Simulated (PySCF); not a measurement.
# RbI: changing the method

Aim: see what other levels and later steps give for RbI.

Method: method and basis as typed in the scripts; program: PySCF 2.14.0.

2 further runs of the same task are left out: 1 for a known fault of the program, 1 that didn't finish.

### Step 1. Where the work starts

RbI: 2 atoms, charge 0, spin multiplicity 1.

Bond lengths: Rb1–I2 3.604 Å.

### Step 2. The base run

File input.py:

```python
from pyscf import gto, scf, mp

mol = gto.M(
    atom='Rb 0 0 0; I 0 0 3.604',
    basis='lanl2dz',
    ecp={'Rb': 'lanl2dz', 'I': 'lanl2dz'},
    charge=0,
    spin=0,
    verbose=4,
)
mf = scf.RHF(mol)
mf.kernel()
mp.MP2(mf).kernel()
mf.dip_moment()
print('orbital energies (hartree):', mf.mo_energy[..., max(0, mol.nelec[1]-3):mol.nelec[0]+3].round(4))
```

Command:

```
$ OMP_NUM_THREADS=1 python input.py
```

Log, cut to the lines that bear on the results:

```text
[lines on the frontier levels of each cycle are left out]
PySCF version 2.14.0

[INPUT] verbose = 4
[INPUT] num. atoms = 2
[INPUT] num. electrons = 16
[INPUT] charge = 0
[INPUT] spin (= nelec alpha-beta = 2S) = 0
[INPUT] symmetry False subgroup None
[INPUT] Mole.unit = angstrom
[INPUT] Symbol           X                Y                Z      unit          X                Y                Z       unit  Magmom
[INPUT]  1 Rb     0.000000000000   0.000000000000   0.000000000000 AA    0.000000000000   0.000000000000   0.000000000000 Bohr   0.0
[INPUT]  2 I      0.000000000000   0.000000000000   3.604000000000 AA    0.000000000000   0.000000000000   6.810572952932 Bohr   0.0

nuclear repulsion = 9.25032305437292
number of shells = 9
number of NR pGTOs = 35
number of NR cGTOs = 20
basis = lanl2dz
ecp = {'Rb': 'lanl2dz', 'I': 'lanl2dz'}

******** <class 'pyscf.scf.hf.RHF'> ********
method = RHF
initial guess = minao
damping factor = 0
level_shift factor = 0
DIIS = <class 'pyscf.scf.diis.CDIIS'>
diis_start_cycle = 1
diis_space = 8
diis_damp = 0
SCF conv_tol = 1e-09
SCF conv_tol_grad = None
SCF max_cycles = 50
direct_scf = True
direct_scf_tol = 1e-13
Set gradient conv threshold to 3.16228e-05
Initial guess from minao.
init E= -31.3597662581076
cycle= 1 E= -34.8135266497057  delta_E= -3.45  |g|= 0.329  |ddm|= 3.39
cycle= 2 E= -34.8257847364945  delta_E= -0.0123  |g|= 0.0195  |ddm|= 0.26
cycle= 3 E= -34.8262384983479  delta_E= -0.000454  |g|= 0.00568  |ddm|= 0.0509
cycle= 4 E= -34.8263012600472  delta_E= -6.28e-05  |g|= 0.00207  |ddm|= 0.0185
cycle= 5 E= -34.8263147661005  delta_E= -1.35e-05  |g|= 0.000378  |ddm|= 0.0114
cycle= 6 E= -34.8263150865478  delta_E= -3.2e-07  |g|= 5.06e-05  |ddm|= 0.0019
cycle= 7 E= -34.8263150914463  delta_E= -4.9e-09  |g|= 5.77e-06  |ddm|= 0.000256
cycle= 8 E= -34.8263150914829  delta_E= -3.66e-11  |g|= 1.11e-06  |ddm|= 2.06e-05
Extra cycle  E= -34.8263150914839  delta_E= -9.81e-13  |g|= 2.21e-07  |ddm|= 2.94e-06
converged SCF energy = -34.8263150914839

******** <class 'pyscf.mp.mp2.RMP2'> ********
nocc = 8, nmo = 20
E(RMP2) = -34.8429573151395  E_corr = -0.0166422236556313
E(SCS-RMP2) = -34.8433091543767  E_corr = -0.0169940628928
E_corr(same-spin) = -0.00343454480072024
E_corr(oppo-spin) = -0.0132076788549111
Dipole moment(X, Y, Z, Debye): -0.00000, -0.00000, -15.65533
orbital energies (hartree): [-0.2635 -0.2552 -0.2552 -0.0236  0.0149  0.0149]
```

Run time: 0.72 s. Hardware: 1 thread of Arm Neoverse V2, shared host; peak memory 0.11 GiB.

Base result: E(SCF) = -34.826315 Eh, 8 cycles, E(MP2) − E(SCF) = -0.01664 Eh, μ = 15.66 D (of the SCF density).

The bond length is a typed value, not an optimised one.

### Step 3. 0.5*hf+0.5*b88,lyp (RKS)

Variant 1 changes functional: none (Hartree–Fock) → 0.5*hf+0.5*b88,lyp; SCF type: RHF → RKS; step after the SCF: mp2 → analyze.

input.py: that of step 2 with these lines changed.

```diff
@@ -1,2 +1,2 @@
-from pyscf import gto, scf, mp
+from pyscf import gto, dft
 
@@ -10,5 +10,5 @@
 )
-mf = scf.RHF(mol)
+mf = dft.RKS(mol, xc='0.5*hf+0.5*b88,lyp')
 mf.kernel()
-mp.MP2(mf).kernel()
+mf.mulliken_pop()
 mf.dip_moment()
```

Command:

```
$ OMP_NUM_THREADS=1 python input.py
```

Log:

```text
PySCF version 2.14.0

[INPUT] verbose = 4
[INPUT] num. atoms = 2
[INPUT] num. electrons = 16
[INPUT] charge = 0
[INPUT] spin (= nelec alpha-beta = 2S) = 0
[INPUT] symmetry False subgroup None
[INPUT] Mole.unit = angstrom
[INPUT] Symbol           X                Y                Z      unit          X                Y                Z       unit  Magmom
[INPUT]  1 Rb     0.000000000000   0.000000000000   0.000000000000 AA    0.000000000000   0.000000000000   0.000000000000 Bohr   0.0
[INPUT]  2 I      0.000000000000   0.000000000000   3.604000000000 AA    0.000000000000   0.000000000000   6.810572952932 Bohr   0.0

nuclear repulsion = 9.25032305437292
number of shells = 9
number of NR pGTOs = 35
number of NR cGTOs = 20
basis = lanl2dz
ecp = {'Rb': 'lanl2dz', 'I': 'lanl2dz'}

******** <class 'pyscf.dft.rks.RKS'> ********
method = RKS
initial guess = minao
damping factor = 0
level_shift factor = 0
DIIS = <class 'pyscf.scf.diis.CDIIS'>
diis_start_cycle = 1
diis_space = 8
diis_damp = 0
SCF conv_tol = 1e-09
SCF conv_tol_grad = None
SCF max_cycles = 50
direct_scf = True
direct_scf_tol = 1e-13
XC library pyscf.dft.libxc version 7.0.0
    S. Lehtola, C. Steigemann, M. J.T. Oliveira, and M. A.L. Marques.,  SoftwareX 7, 1–5 (2018)
XC functionals = 0.5*hf+0.5*b88,lyp
    A. D. Becke.,  Phys. Rev. A 38, 3098 (1988)
    C. Lee, W. Yang, and R. G. Parr.,  Phys. Rev. B 37, 785 (1988)
    B. Miehlich, A. Savin, H. Stoll, and H. Preuss.,  Chem. Phys. Lett. 157, 200 (1989)
radial grids:
    Treutler-Ahlrichs [JCP 102, 346 (1995); DOI:10.1063/1.469408] (M4) radial grids

becke partition: Becke, JCP 88, 2547 (1988); DOI:10.1063/1.454033
pruning grids: <function nwchem_prune>
grids dens level: 3
symmetrized grids: False
atomic radii adjust function: <function treutler_atomic_radii_adjust>
small_rho_cutoff = 0
Set gradient conv threshold to 3.16228e-05
Initial guess from minao.
tot grids = 43872
init E= -31.8878913924931
  HOMO = -0.114260484024617  LUMO = -0.0427472349493436  gap/eV = 1.94597
cycle= 1 E= -35.2200357584583  delta_E= -3.33  |g|= 0.196  |ddm|= 3.63
  HOMO = -0.249229141964869  LUMO = -0.0636576340877579  gap/eV = 5.04966
cycle= 2 E= -35.2326215275062  delta_E= -0.0126  |g|= 0.0665  |ddm|= 0.429
  HOMO = -0.200865321974843  LUMO = -0.0623408259579528  gap/eV = 3.76944
cycle= 3 E= -35.2350172329536  delta_E= -0.0024  |g|= 0.0085  |ddm|= 0.148
  HOMO = -0.205818617812655  LUMO = -0.0617641180503543  gap/eV = 3.91992
cycle= 4 E= -35.2350702007853  delta_E= -5.3e-05  |g|= 0.000671  |ddm|= 0.0197
  HOMO = -0.205476585249657  LUMO = -0.0616987878881174  gap/eV = 3.91239
cycle= 5 E= -35.2350715610547  delta_E= -1.36e-06  |g|= 7.44e-05  |ddm|= 0.00445
  HOMO = -0.205449566660711  LUMO = -0.0617047774186741  gap/eV = 3.91149
cycle= 6 E= -35.2350715787016  delta_E= -1.76e-08  |g|= 6.37e-06  |ddm|= 0.000482
  HOMO = -0.205448059865673  LUMO = -0.0617069580958607  gap/eV = 3.91139
cycle= 7 E= -35.2350715787741  delta_E= -7.25e-11  |g|= 7.57e-07  |ddm|= 3.01e-05
  HOMO = -0.205448609437602  LUMO = -0.0617070146096033  gap/eV = 3.91141
Extra cycle  E= -35.2350715787748  delta_E= -7.03e-13  |g|= 2.77e-07  |ddm|= 2.92e-06
converged SCF energy = -35.2350715787748
 ** Mulliken pop  **
pop of  0 Rb 4s           2.00047
pop of  0 Rb 5s           0.11902
pop of  0 Rb 6s           0.00565
pop of  0 Rb 4px          1.99488
pop of  0 Rb 4py          1.99488
pop of  0 Rb 4pz          1.99592
pop of  0 Rb 5px          0.03532
pop of  0 Rb 5py          0.03532
pop of  0 Rb 5pz          0.04768
pop of  0 Rb 6px          0.00201
pop of  0 Rb 6py          0.00201
pop of  0 Rb 6pz          0.00251
pop of  1 I 5s            0.72505
pop of  1 I 6s            1.25699
pop of  1 I 5px           0.91281
pop of  1 I 5py           0.91281
pop of  1 I 5pz           0.86327
pop of  1 I 6px           1.05498
pop of  1 I 6py           1.05498
pop of  1 I 6pz           0.98344
 ** Mulliken atomic charges  **
charge of    0Rb =      0.76433
charge of    1I =     -0.76433
Dipole moment(X, Y, Z, Debye): -0.00000,  0.00000, -15.01764
orbital energies (hartree): [-0.2163 -0.2054 -0.2054 -0.0617 -0.0041 -0.0041]
```

Wall time 0.89 s (1 thread of Arm Neoverse V2, shared host); peak memory 0.14 GiB.

Outcome: E(SCF) = -35.235072 Eh, 7 cycles, μ = 15.02 D.

### Step 4. Population analysis

Variant 2 changes step after the SCF: mp2 → analyze.

input.py: that of step 2 with these lines changed.

```diff
@@ -1,2 +1,2 @@
-from pyscf import gto, scf, mp
+from pyscf import gto, scf
 
@@ -12,3 +12,3 @@
 mf.kernel()
-mp.MP2(mf).kernel()
+mf.mulliken_pop()
 mf.dip_moment()
```

Command:

```
$ OMP_NUM_THREADS=1 python input.py
```

Log:

```text
PySCF version 2.14.0

[INPUT] verbose = 4
[INPUT] num. atoms = 2
[INPUT] num. electrons = 16
[INPUT] charge = 0
[INPUT] spin (= nelec alpha-beta = 2S) = 0
[INPUT] symmetry False subgroup None
[INPUT] Mole.unit = angstrom
[INPUT] Symbol           X                Y                Z      unit          X                Y                Z       unit  Magmom
[INPUT]  1 Rb     0.000000000000   0.000000000000   0.000000000000 AA    0.000000000000   0.000000000000   0.000000000000 Bohr   0.0
[INPUT]  2 I      0.000000000000   0.000000000000   3.604000000000 AA    0.000000000000   0.000000000000   6.810572952932 Bohr   0.0

nuclear repulsion = 9.25032305437292
number of shells = 9
number of NR pGTOs = 35
number of NR cGTOs = 20
basis = lanl2dz
ecp = {'Rb': 'lanl2dz', 'I': 'lanl2dz'}

******** <class 'pyscf.scf.hf.RHF'> ********
method = RHF
initial guess = minao
damping factor = 0
level_shift factor = 0
DIIS = <class 'pyscf.scf.diis.CDIIS'>
diis_start_cycle = 1
diis_space = 8
diis_damp = 0
SCF conv_tol = 1e-09
SCF conv_tol_grad = None
SCF max_cycles = 50
direct_scf = True
direct_scf_tol = 1e-13
Set gradient conv threshold to 3.16228e-05
Initial guess from minao.
init E= -31.3597662581076
  HOMO = -0.132484307629515  LUMO = -0.0212155642356577  gap/eV = 3.02778
cycle= 1 E= -34.8135266497057  delta_E= -3.45  |g|= 0.329  |ddm|= 3.39
  HOMO = -0.239284013315252  LUMO = -0.0234930709455348  gap/eV = 5.87197
cycle= 2 E= -34.8257847364945  delta_E= -0.0123  |g|= 0.0195  |ddm|= 0.26
  HOMO = -0.260266179489853  LUMO = -0.0230398849284763  gap/eV = 6.45526
cycle= 3 E= -34.8262384983479  delta_E= -0.000454  |g|= 0.00568  |ddm|= 0.0509
  HOMO = -0.255668618231041  LUMO = -0.0233544323859545  gap/eV = 6.32159
cycle= 4 E= -34.8263012600472  delta_E= -6.28e-05  |g|= 0.00207  |ddm|= 0.0185
  HOMO = -0.255291754733157  LUMO = -0.0235310253555272  gap/eV = 6.30653
cycle= 5 E= -34.8263147661005  delta_E= -1.35e-05  |g|= 0.000378  |ddm|= 0.0114
  HOMO = -0.255197138852249  LUMO = -0.0235839232095827  gap/eV = 6.30252
cycle= 6 E= -34.8263150865478  delta_E= -3.2e-07  |g|= 5.06e-05  |ddm|= 0.0019
  HOMO = -0.255182171663031  LUMO = -0.0235863120162589  gap/eV = 6.30204
cycle= 7 E= -34.8263150914463  delta_E= -4.9e-09  |g|= 5.77e-06  |ddm|= 0.000256
  HOMO = -0.255187097924844  LUMO = -0.0235865351429969  gap/eV = 6.30217
cycle= 8 E= -34.8263150914829  delta_E= -3.66e-11  |g|= 1.11e-06  |ddm|= 2.06e-05
  HOMO = -0.255186017938228  LUMO = -0.0235865461076059  gap/eV = 6.30214
Extra cycle  E= -34.8263150914839  delta_E= -9.81e-13  |g|= 2.21e-07  |ddm|= 2.94e-06
converged SCF energy = -34.8263150914839
 ** Mulliken pop  **
pop of  0 Rb 4s           2.00482
pop of  0 Rb 5s           0.08322
pop of  0 Rb 6s           0.00383
pop of  0 Rb 4px          1.99575
pop of  0 Rb 4py          1.99575
pop of  0 Rb 4pz          1.99696
pop of  0 Rb 5px          0.02933
pop of  0 Rb 5py          0.02933
pop of  0 Rb 5pz          0.05648
pop of  0 Rb 6px          0.00224
pop of  0 Rb 6py          0.00224
pop of  0 Rb 6pz          0.00242
pop of  1 I 5s            0.71654
pop of  1 I 6s            1.25383
pop of  1 I 5px           0.89845
pop of  1 I 5py           0.89845
pop of  1 I 5pz           0.86494
pop of  1 I 6px           1.07423
pop of  1 I 6py           1.07423
pop of  1 I 6pz           1.01696
 ** Mulliken atomic charges  **
charge of    0Rb =      0.79764
charge of    1I =     -0.79764
Dipole moment(X, Y, Z, Debye): -0.00000, -0.00000, -15.65533
orbital energies (hartree): [-0.2635 -0.2552 -0.2552 -0.0236  0.0149  0.0149]
```

Wall time 0.54 s (1 thread of Arm Neoverse V2, shared host).

Result: E(SCF) = -34.826315 Eh (no change), 8 cycles, μ = 15.66 D.

(Part 1 of 2 ends here.)
